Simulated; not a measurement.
**Zr3Si: pulling the crystal apart**

Aim: for Zr3Si, open the crystal across a (1 0 0) plane.

Program: an electronic-structure code. Level of theory: DFT PBEsol, scalar-relativistic, plane waves, PAW. These are calculated values, not measurements.

2 further runs of the same task are left out: 2 set aside as unsound or not needed.

### Step 1. The starting structure

Symmetry: P6_3/mmc, No. 194, hexagonal system. Conventional cell: a = 6.017 Å, b = 6.017 Å, c = 4.913 Å, α = 90.00°, β = 90.00°, γ = 120.00°. Zr (site symmetry mm2) is surrounded by 8 Zr at 2.91 to 3.11 Å and 4 Si at 2.97 to 3.01 Å. Si (site symmetry -6m2) has 12 Zr at 2.97 to 3.01 Å in its first shell of neighbours.

Coordinates:

```xyz
16
Lattice="3.0083 -5.2106 0.0000 0.0000 0.0000 -4.9128 9.0250 5.2106 0.0000" Properties=species:S:1:pos:R:3 pbc="T T T"
Zr    4.5633   -4.3128   -1.2282
Zr    7.5716    0.8978   -1.2282
Zr    4.4617    0.8978   -1.2282
Zr   10.4784    0.8978   -1.2282
Zr    6.0167   -1.7955   -1.2282
Zr    9.0250    3.4151   -1.2282
Zr    4.4617   -0.8978   -3.6846
Zr    7.4700    4.3128   -3.6846
Zr    1.5550   -0.8978   -3.6846
Zr    7.5716   -0.8978   -3.6846
Zr    3.0083   -3.4151   -3.6846
Zr    6.0167    1.7955   -3.6846
Si    3.0083    1.7369   -3.6846
Si    9.0250    1.7369   -3.6846
Si    3.0083   -1.7369   -1.2282
Si    6.0167    3.4737   -1.2282
```

It goes back to an entry of the Materials Project, which need not be the stable form.

It is built from the cell relaxed beforehand with the same method (19.25 Å³/atom).

### Step 2. The reference: the undisturbed cell on the scan's mesh

Contents of input.yaml:

```yaml
crystal:
  lattice:
    - [3.0083331042, -5.2105857826, 0.0]
    - [0.0, 0.0, -4.9128345295]
    - [9.0249993127, 5.2105857826, 0.0]
  atoms:
    - { symbol: Zr, position: [1.0, 0.25, 0.1722947914] }
    - { symbol: Zr, position: [0.5, 0.25, 0.6722947914] }
    - { symbol: Zr, position: [0.241557813, 0.25, 0.4138526043] }
    - { symbol: Zr, position: [0.741557813, 0.25, 0.9138526043] }
    - { symbol: Zr, position: [0.758442187, 0.25, 0.4138526043] }
    - { symbol: Zr, position: [0.258442187, 0.25, 0.9138526043] }
    - { symbol: Zr, position: [0.5, 0.75, 0.3277052086] }
    - { symbol: Zr, position: [0.0, 0.75, 0.8277052086] }
    - { symbol: Zr, position: [0.258442187, 0.75, 0.0861473957] }
    - { symbol: Zr, position: [0.758442187, 0.75, 0.5861473957] }
    - { symbol: Zr, position: [0.741557813, 0.75, 0.0861473957] }
    - { symbol: Zr, position: [0.241557813, 0.75, 0.5861473957] }
    - { symbol: Si, position: [0.0, 0.75, 0.3333333333] }
    - { symbol: Si, position: [0.5, 0.75, 0.8333333333] }
    - { symbol: Si, position: [0.5, 0.25, 0.1666666667] }
    - { symbol: Si, position: [0.0, 0.25, 0.6666666667] }
basis:
  ecutwfc: 420
kpoints:
  mp_grid: { grid: [7, 8, 4] }
hamiltonian:
  xc: pbesol
scf:
  occupations: { method: gaussian, width: 0.15 }
output:
  forces: true
  stress: true
  eigenvalues: true
  write_density: true
  write_potential: true
  elf: true
  volumetric_format: npy
```

Command:

```bash
dft run input.yaml --threads 2 --pin off --max-ram 5120MiB --backend cpu --events-out ev --progress --plain --runs-dir out
```

Log:

```text
Warning: RAYON_NUM_THREADS=2 ignored (pool sized by the plan → 2); use --threads N
Engine: dft, x86_64-unknown-linux-gnu
Pseudopotentials: kind: paw
Pseudopotential: Zr, paw, valence charge 12, recommended cutoff 420 eV (normal), Zr.paw
Pseudopotential: Si, paw, valence charge 4, recommended cutoff 420 eV (normal), Si.paw
Functional definition: PBEsol
  exchange = pbesol_x
  correlation = pbesol_c
Crystal: 16 atoms, lattice volume = 308.038 Å³
Basis set: ecut = 420 eV, 5975 PW (Γ), exchange–correlation on 90×72×144 points (8 copies of the dense FFT grid, shifted against one another)
Bands: 96, of which v1, the nominal top of the filled ones, is band 80 counted from 1 (79 counted from 0)
Symmetry: 16 space group operations
Space group: P63/mmc (ITA 194), of the structure as read, at distance tolerance 6.8e-5 Å
k-points: 60 of 224
Non-local potential: Zr, projectors of the file, l = 0: 3, l = 1: 2, l = 2: 2, l = 3: 2
Non-local potential: Si, projectors of the file, l = 0: 2, l = 1: 2, l = 2: 2
PAW form: soft (Blöchl's): semilocal exchange-correlation on the pseudo side does not see the compensation charge
PAW frozen core: Zr, regenerated for the run's functional, and the local potential with it (the file was generated under x = pbe(κ = 0.804, μ = 0.2195149727645171), c = pbe(β = 0.06672455060314922))
PAW frozen core: Si, regenerated for the run's functional, and the local potential with it (the file was generated under x = pbe(κ = 0.804, μ = 0.2195149727645171), c = pbe(β = 0.06672455060314922))
PAW one-centre angular grid: Zr, 590 points (default); XC on 64 Gauss nodes
PAW one-centre angular grid: Si, 110 points (default); XC on 64 Gauss nodes
Initial density: superposition of atomic densities (neutral atoms: chi_scale 0, normalization atom), corrected by the library's trained network
Initial wavefunctions: pseudopotential atomic-orbital guess
Functional: x = pbesol(κ = 0.804, μ = 0.12345679012345678), c = pbesol(β = 0.046)
SCF iter   1: F=—  HF=-52036.427459 eV  |F-HF|=—  |Δ(HF+E_count)|=         —  Δρ=5.36e-3  dr2=5.69e-2  ethr=1.77e-3  ⟨swp⟩=6.5  Hψ=23065  notcnv=0
preconditioner: auto → Kerker (q_TF=auto, 2.446 Å⁻¹)  [metal: Δε(μ)=0.011 eV  Ē_g=3.918 eV  σ=0.150 eV  W_gap=0.04  n_scr=66 (ndim 8)  ℏωp=16.9 eV  f_vac=0.000  D(μ)=11.06/eV (n_scr^D=86)]
SCF iter   2: F=—  HF=-52036.418292 eV  |F-HF|=—  |Δ(HF+E_count)|=   9.17e-3  Δρ=3.21e-3  dr2=2.30e-2  ethr=3.56e-5  ⟨swp⟩=1.4  Hψ=6721  notcnv=0
SCF iter   3: F=—  HF=-52036.412685 eV  |F-HF|=—  |Δ(HF+E_count)|=   5.61e-3  Δρ=3.51e-4  dr2=2.13e-4  ethr=1.44e-5  ⟨swp⟩=2.0  Hψ=7503  notcnv=0
SCF iter   4: F=—  HF=-52036.412644 eV  |F-HF|=—  |Δ(HF+E_count)|=   4.07e-5  Δρ=8.83e-5  dr2=1.85e-5  ethr=1.33e-7  ⟨swp⟩=2.0  Hψ=10415  notcnv=0
SCF iter   5: F=—  HF=-52036.412780 eV  |F-HF|=—  |Δ(HF+E_count)|=   1.36e-4  Δρ=2.18e-5  dr2=1.48e-6  ethr=1.16e-8  ⟨swp⟩=2.3  Hψ=6722  notcnv=0
SCF iter   6: F=—  HF=-52036.412780 eV  |F-HF|=—  |Δ(HF+E_count)|=   3.64e-8  Δρ=7.31e-6  dr2=3.88e-7  ethr=9.28e-10  ⟨swp⟩=2.0  Hψ=7310  notcnv=0
SCF iter   7: F=-52036.412780 eV  HF=-52036.412780 eV  |F-HF|=3.06e-9  |Δ(HF+E_count)|=   5.57e-8  Δρ=1.46e-6  dr2=5.84e-9  ethr=6.25e-11  ⟨swp⟩=11.6  Hψ=37297  notcnv=0
SCF 1 converged in 7 iterations: F = -52036.412780 eV  dr2 = 5.84e-9
SCF converged after 7 iterations
Free energy (F): -52036.412780 eV
Harris-Foulkes:  -52036.412780 eV  (|F-HF|=3.06e-9)
Internal energy: -52036.287895 eV  (E = F + TS)
E sigma→0 (E₀):  -52036.350338 eV
Entropy (-TS):   -0.124885 eV (-7.805 meV/atom)
Fermi energy:    14.656254 eV
--- Per-component energies (eV) ---
  E_band       = -899.746063
  E_kinetic    = 4190.315982
  E_local      = -7668.239697  (includes V_loc(G=0)·N_el)
  E_nonlocal   = 1089.938692
  E_hartree    = 2485.864385
  E_xc         = -2157.140930
  E_vxc        = -2489.102286  (∫ρ·V_xc dr)
  E_paw        = -36800.985874  (= ΣΔE_a)
  E_vpaw       = -994.388502  (= ΣTr[D̂ρ^β])
  E_aug_tail   = 0.000311  (compensation charges beyond the density's cutoff)
  E_ewald      = -13178.155652
  E_core_change = 2.114888  (= ΣΔE_core)
  E_smearing   = -0.124885  (= −TS)
  E_closure    = 0.000000  (closes the sum)
  Σ components = -52036.412780   (vs F -52036.412780, Δ=0.00e0)
--- Forces (eV/Å), atoms counted from 1 ---
  atom   1  Zr    -0.00333197    -0.00192371    -0.00000000
  atom   2  Zr    -0.00333197    -0.00192371    -0.00000000
  atom   3  Zr     0.00428073     0.00133990    -0.00000000
  atom   4  Zr     0.00428073     0.00133990     0.00000000
  atom   5  Zr     0.00330075     0.00303728    -0.00000000
  atom   6  Zr     0.00330075     0.00303728    -0.00000000
  atom   7  Zr     0.00333197     0.00192371    -0.00000000
  atom   8  Zr     0.00333197     0.00192371    -0.00000000
  atom   9  Zr    -0.00428073    -0.00133990    -0.00000000
  atom  10  Zr    -0.00428073    -0.00133990    -0.00000000
  atom  11  Zr    -0.00330075    -0.00303728     0.00000000
  atom  12  Zr    -0.00330075    -0.00303728     0.00000000
  atom  13  Si     0.00307927     0.00177782     0.00000000
  atom  14  Si     0.00307927     0.00177782     0.00000000
  atom  15  Si    -0.00307927    -0.00177782    -0.00000000
  atom  16  Si    -0.00307927    -0.00177782    -0.00000000
  max |Σ_I F_I| component: 3.85e-18 eV/Å
--- Stress (GPa, compression-positive) ---
        0.074051       0.013783      -0.000000
        0.013783       0.058136       0.000000
        0.000000       0.000000       0.010629
  P = ⅓ Tr σ = 0.0476 GPa (0.476 kbar)
--- Band table (eV; the first three rows and the last of 60) ---
  k-point 0: bands = ["-33.8405", "-33.7542", "-33.7403", "-33.6625", "-33.6356", "-33.6338", "-33.6329", "-33.6326", "-33.5589", "-33.5487", "-33.5478", "-33.5471", "-12.6111", "-12.4409", "-12.3456", "-12.3303", "-12.3192", "-12.2604", "-12.1972", "-12.1962", "-12.1257", "-12.0893", "-12.0884", "-12.0671", "-12.0365", "-12.0134", "-12.0017", "-12.0011", "-11.8995", "-11.8610", "-11.7198", "-11.6927", "-11.6891", "-11.6492", "-11.6126", "-11.5796", "-11.5253", "-11.5246", "-11.5125", "-11.4194", "-11.3314", "-11.3276", "-11.3207", "-11.2435", "-11.2422", "-11.2370", "-11.2358", "-11.2292", "5.5899", "6.4781", "6.7704", "6.8480", "9.9252", "10.7626", "10.8403", "11.0520", "11.4316", "11.5413", "11.5613", "11.7909", "11.7919", "12.0420", "12.0422", "12.0904", "12.1639", "12.5132", "12.5144", "12.5159", "12.6667", "13.1112", "13.1115", "13.1757", "13.3442", "13.4541", "13.5334", "14.1272", "14.1279", "14.3553", "14.5480", "14.7846", "14.9971", "14.9977", "15.1584", "15.3221", "15.4261", "15.4334", "15.4340", "15.4625", "15.8658", "16.0140", "16.1192", "16.2523", "16.5759", "16.9335", "16.9340", "16.9368"]
  k-point 1: bands = ["-33.8336", "-33.7843", "-33.7089", "-33.6630", "-33.6388", "-33.6361", "-33.6353", "-33.6341", "-33.5564", "-33.5486", "-33.5485", "-33.5474", "-12.5765", "-12.4290", "-12.3749", "-12.3537", "-12.3195", "-12.2494", "-12.1952", "-12.1843", "-12.1035", "-12.0999", "-12.0960", "-12.0806", "-12.0579", "-12.0146", "-12.0117", "-12.0034", "-11.9662", "-11.8849", "-11.7511", "-11.7029", "-11.6123", "-11.6047", "-11.5469", "-11.5379", "-11.5234", "-11.5143", "-11.4951", "-11.3960", "-11.3527", "-11.3306", "-11.3197", "-11.3018", "-11.2683", "-11.2615", "-11.2286", "-11.2281", "5.6792", "6.2618", "6.8082", "6.9085", "10.1018", "10.8276", "10.9123", "11.2347", "11.2371", "11.2728", "11.4594", "11.5984", "11.8021", "12.0051", "12.1257", "12.2505", "12.3245", "12.4042", "12.4691", "12.6289", "12.7015", "13.1201", "13.1654", "13.2507", "13.2771", "13.3794", "13.5914", "13.8572", "14.2274", "14.2860", "14.3259", "14.5370", "15.1000", "15.1931", "15.2200", "15.2232", "15.4026", "15.4321", "15.4575", "15.4880", "15.7914", "15.8399", "15.8793", "16.4679", "16.7309", "17.0404", "17.0653", "17.3843"]
  k-point 2: bands = ["-33.8140", "-33.8140", "-33.6772", "-33.6772", "-33.6420", "-33.6420", "-33.6347", "-33.6347", "-33.5516", "-33.5516", "-33.5479", "-33.5479", "-12.4841", "-12.4841", "-12.3962", "-12.3962", "-12.2645", "-12.2645", "-12.1773", "-12.1773", "-12.1475", "-12.1475", "-12.0520", "-12.0520", "-12.0455", "-12.0455", "-12.0076", "-12.0076", "-11.9779", "-11.9779", "-11.7310", "-11.7310", "-11.5813", "-11.5813", "-11.5188", "-11.5188", "-11.4384", "-11.4384", "-11.4243", "-11.4243", "-11.3586", "-11.3586", "-11.3581", "-11.3581", "-11.2983", "-11.2983", "-11.2272", "-11.2272", "5.9269", "5.9269", "6.8870", "6.8870", "10.5934", "10.5934", "11.0107", "11.0107", "11.1240", "11.1240", "11.6231", "11.6231", "11.9850", "11.9850", "12.0490", "12.0490", "12.2098", "12.2098", "12.8069", "12.8069", "12.9881", "12.9881", "13.1419", "13.1419", "13.2739", "13.2739", "13.8300", "13.8300", "13.9447", "13.9447", "14.3821", "14.3821", "15.2552", "15.2552", "15.3233", "15.3233", "15.4013", "15.4013", "15.4450", "15.4450", "15.6301", "15.6301", "16.0748", "16.0748", "17.1182", "17.1182", "17.3585", "17.3585"]
  k-point 59: bands = ["-33.7121", "-33.7121", "-33.7121", "-33.7121", "-33.6322", "-33.6322", "-33.6322", "-33.6322", "-33.5907", "-33.5907", "-33.5907", "-33.5907", "-12.4093", "-12.4093", "-12.4093", "-12.4093", "-12.1574", "-12.1574", "-12.1574", "-12.1574", "-12.1046", "-12.1046", "-12.1046", "-12.1046", "-11.9337", "-11.9337", "-11.9337", "-11.9337", "-11.8621", "-11.8621", "-11.8621", "-11.8621", "-11.6441", "-11.6441", "-11.6441", "-11.6441", "-11.4697", "-11.4697", "-11.4697", "-11.4697", "-11.4070", "-11.4070", "-11.4070", "-11.4070", "-11.2855", "-11.2855", "-11.2855", "-11.2855", "6.9299", "6.9299", "6.9299", "6.9299", "10.2711", "10.2711", "10.2711", "10.2711", "11.7858", "11.7858", "11.7858", "11.7858", "11.8903", "11.8903", "11.8903", "11.8903", "12.4249", "12.4249", "12.4249", "12.4249", "13.8135", "13.8135", "13.8135", "13.8135", "13.9157", "13.9157", "13.9157", "13.9157", "14.3448", "14.3448", "14.3448", "14.3448", "14.8543", "14.8543", "14.8543", "14.8543", "15.2402", "15.2402", "15.2402", "15.2402", "16.0166", "16.0166", "16.0166", "16.0166", "16.5061", "16.5061", "16.5061", "16.5061"]
```

It took 64 s on 2 threads of Intel Xeon Platinum 8259CL at 2.50GHz (Skylake/Cascade Lake), shared host; peak memory 1.5 GiB.

Density in a lattice plane of the grid's cell (edges 6.02 and 10.42 Å, at 0.250 of the third edge), which holds Zr and Si.

Ten even steps from '0' (0.09 e/Å³) to '9' (4.02 e/Å³):
```
00399500059930
00599710179950
00145200025410
00000000000000
00000023200000
00000289820000
00000289820000
00000024200000
00000000000000
00022000002200
00599300039950
01799500059971
00255100015520
00000000000000
32000000000002
98200000000028
99200000000029
42000000000002
00000000000000
00011000001100
```
Columns run along the first of these edges and rows up along the second, over one cell in 14 and 20 even steps from the bottom left corner. Atoms in the plane (fractional): Zr at (0.00, 0.17), Zr at (0.50, 0.67), Zr at (0.24, 0.41), Zr at (0.74, 0.91), Zr at (0.76, 0.41), Zr at (0.26, 0.91), Si at (0.50, 0.17), Si at (0.00, 0.67).

ELF in the same plane.

Ten even steps from ' ' (0.12) to '@' (0.80):
```
..  %%%%##@@::..::@@##%%%%  
::..@@++::@@--::--@@::++@@..
==..--@@@@**::++::**@@@@--..
##++    ....::--::....    ++
%%%%##--....++##++....--##%%
::==%%++  ++@@==@@++  ++%%==
----%%**  ++@@--@@++  **%%--
**%%%%##--..##%%##..--##%%%%
##**--::::::      ::::::--**
::  ..++++..  ..  ..++++..  
..::@@%%@@%%  ..  %%@@%%@@::
::--@@::++@@::::::@@++::@@--
**::**@@@@--..==..--@@@@**::
--::..      ++##++      ..::
##++....--##%%%%%%##--....++
==@@++  **%%==::==%%**  ++@@
::@@++  **%%------%%**  ++@@
%%##..--##@@%%**%%@@##--..##
    ::::::--**##**--::::::  
::  ..++++    ::    ++++..  
```
Columns run along the first of these edges and rows up along the second, over one cell in 14 and 20 even steps from the bottom left corner. Atoms in the plane (fractional): Zr at (0.00, 0.17), Zr at (0.50, 0.67), Zr at (0.24, 0.41), Zr at (0.74, 0.91), Zr at (0.76, 0.41), Zr at (0.26, 0.91), Si at (0.50, 0.17), Si at (0.00, 0.67).

Both are smooth fields of the valence electrons: close to the nuclei they are not physical.

The highest ELF values outside the cores: 0.75 in the shell around Si, 0.9 Å from Si; 0.70 between the atoms, 2.2 Å from Zr.

The cell is repeated 2 times, 16 atoms in all. Reference values: F = -52036.4128 eV; pressure 0.05 GPa; largest force 0.004 eV/Å; gap on the mesh none (metal).

### Step 3. Next: pulling the crystal apart

The cut lies on the cell's a–b face, a (1 0 0) plane of area 29.56 Å², between layers 1.79 Å apart (Zr below, Zr above); the cell is 10.4 Å thick. Vector c is lengthened by d along the normal with the atoms' Cartesian places fixed: one unrelaxed cut per cell.

### Step 4. d = 1.00 Å

Contents of input.yaml:

```yaml
crystal:
  lattice:
    - [3.0083331042, -5.2105857826, 0.0]
    - [0.0, 0.0, -4.9128345295]
    - [9.8910247165, 5.7105857826, 0.0]
  atoms:
    - { symbol: Zr, position: [1.0, 0.25, 0.6134308835] }
    - { symbol: Zr, position: [0.5, 0.25, 0.1572092294] }
    - { symbol: Zr, position: [0.241557813, 0.25, 0.8338386934] }
    - { symbol: Zr, position: [0.741557813, 0.25, 0.3776170393] }
    - { symbol: Zr, position: [0.758442187, 0.25, 0.8338386934] }
    - { symbol: Zr, position: [0.258442187, 0.25, 0.3776170393] }
    - { symbol: Zr, position: [0.5, 0.75, 0.7552340787] }
    - { symbol: Zr, position: [0.0, 0.75, 0.2990124246] }
    - { symbol: Zr, position: [0.258442187, 0.75, 0.5348262688] }
    - { symbol: Zr, position: [0.758442187, 0.75, 0.0786046147] }
    - { symbol: Zr, position: [0.741557813, 0.75, 0.5348262688] }
    - { symbol: Zr, position: [0.241557813, 0.75, 0.0786046147] }
    - { symbol: Si, position: [0.0, 0.75, 0.7603694234] }
    - { symbol: Si, position: [0.5, 0.75, 0.3041477693] }
    - { symbol: Si, position: [0.5, 0.25, 0.6082955388] }
    - { symbol: Si, position: [0.0, 0.25, 0.1520738847] }
basis:
  ecutwfc: 420
kpoints:
  mp_grid: { grid: [7, 8, 4] }
hamiltonian:
  xc: pbesol
scf:
  occupations: { method: gaussian, width: 0.15 }
output:
  forces: true
  stress: true
  eigenvalues: true
```

Command:

```bash
dft run input.yaml --threads 2 --pin off --max-ram 5120MiB --backend cpu --events-out ev --progress --plain --runs-dir out
```

Log, shortened:

```text
Warning: RAYON_NUM_THREADS=2 ignored (pool sized by the plan → 2); use --threads N
[...]
[... 4 set-up lines as earlier in the session ...]
[...]
Crystal: 16 atoms, lattice volume = 337.597 Å³
[...]
  atom   5  Zr     0.61186629     0.89993675    -0.00000000
  atom   6  Zr     0.01982530     0.07879375    -0.00000000
  atom   7  Zr     0.67526597     0.38986499     0.00000000
  atom   8  Zr     0.02983192     0.01722346     0.00000000
[...]
--- Stress (GPa, compression-positive) ---
       -5.749152      -1.949569      -0.000000
       -1.949569      -3.497983       0.000000
        0.000000       0.000000      -4.269560
  P = ⅓ Tr σ = -4.5056 GPa (-45.056 kbar)
--- Band table (eV; the first three rows and the last of 60) ---
[...]
```

Run time: 54 s. Hardware: 2 threads of Intel Xeon Platinum 8259CL at 2.50GHz (Skylake/Cascade Lake), shared host; peak memory 1.6 GiB.

### Step 5. Point d = 3.00 Å

Contents of input.yaml:

```yaml
crystal:
  lattice:
    - [3.0083331042, -5.2105857826, 0.0]
    - [0.0, 0.0, -4.9128345295]
    - [11.6230755241, 6.7105857826, 0.0]
  atoms:
    - { symbol: Zr, position: [1.0, 0.25, 0.5220184639] }
    - { symbol: Zr, position: [0.5, 0.25, 0.1337821793] }
    - { symbol: Zr, position: [0.241557813, 0.25, 0.7095814794] }
    - { symbol: Zr, position: [0.741557813, 0.25, 0.3213451949] }
    - { symbol: Zr, position: [0.758442187, 0.25, 0.7095814794] }
    - { symbol: Zr, position: [0.258442187, 0.25, 0.3213451949] }
    - { symbol: Zr, position: [0.5, 0.75, 0.6426903898] }
    - { symbol: Zr, position: [0.0, 0.75, 0.2544541052] }
    - { symbol: Zr, position: [0.258442187, 0.75, 0.4551273742] }
    - { symbol: Zr, position: [0.758442187, 0.75, 0.0668910897] }
    - { symbol: Zr, position: [0.741557813, 0.75, 0.4551273742] }
    - { symbol: Zr, position: [0.241557813, 0.75, 0.0668910897] }
    - { symbol: Si, position: [0.0, 0.75, 0.6470604742] }
    - { symbol: Si, position: [0.5, 0.75, 0.2588241897] }
    - { symbol: Si, position: [0.5, 0.25, 0.5176483794] }
    - { symbol: Si, position: [0.0, 0.25, 0.1294120949] }
basis:
  ecutwfc: 420
kpoints:
  mp_grid: { grid: [7, 8, 4] }
hamiltonian:
  xc: pbesol
scf:
  occupations: { method: gaussian, width: 0.15 }
output:
  forces: true
  stress: true
  eigenvalues: true
```

Command:

```bash
dft run input.yaml --threads 2 --pin off --max-ram 5120MiB --backend cpu --events-out ev --progress --plain --runs-dir out
```

Log, shortened:

```text
[...]
SCF converged after 8 iterations
Free energy (F): -52029.810406 eV
[...]
E sigma→0 (E₀):  -52029.728535 eV
Entropy (-TS):   -0.163741 eV (-10.234 meV/atom)
Fermi energy:    10.676112 eV
[...]
--- Forces (eV/Å), atoms counted from 1 ---
  atom   1  Zr     0.02455020     0.01417406     0.00000000
  atom   2  Zr     0.09008111     0.05200835     0.00000000
  atom   3  Zr     0.23339267    -0.21179403     0.00000000
[...]
  atom   5  Zr    -0.06672267     0.30802099     0.00000000
  atom   6  Zr    -0.02636910     0.00135011     0.00000000
  atom   7  Zr    -0.09008111    -0.05200835     0.00000000
  atom   8  Zr    -0.02455020    -0.01417406     0.00000000
[...]
--- Stress (GPa, compression-positive) ---
       -3.133203       0.056040       0.000000
        0.056040      -3.197912       0.000000
        0.000000       0.000000      -4.698693
  P = ⅓ Tr σ = -3.6766 GPa (-36.766 kbar)
--- Band table (eV; the first three rows and the last of 60) ---
[...]
```

It took 74 s on 2 threads of Intel Xeon Platinum 8259CL at 2.50GHz (Skylake/Cascade Lake), shared host; peak memory 1.9 GiB.

(Continued in part 2 of 3.)
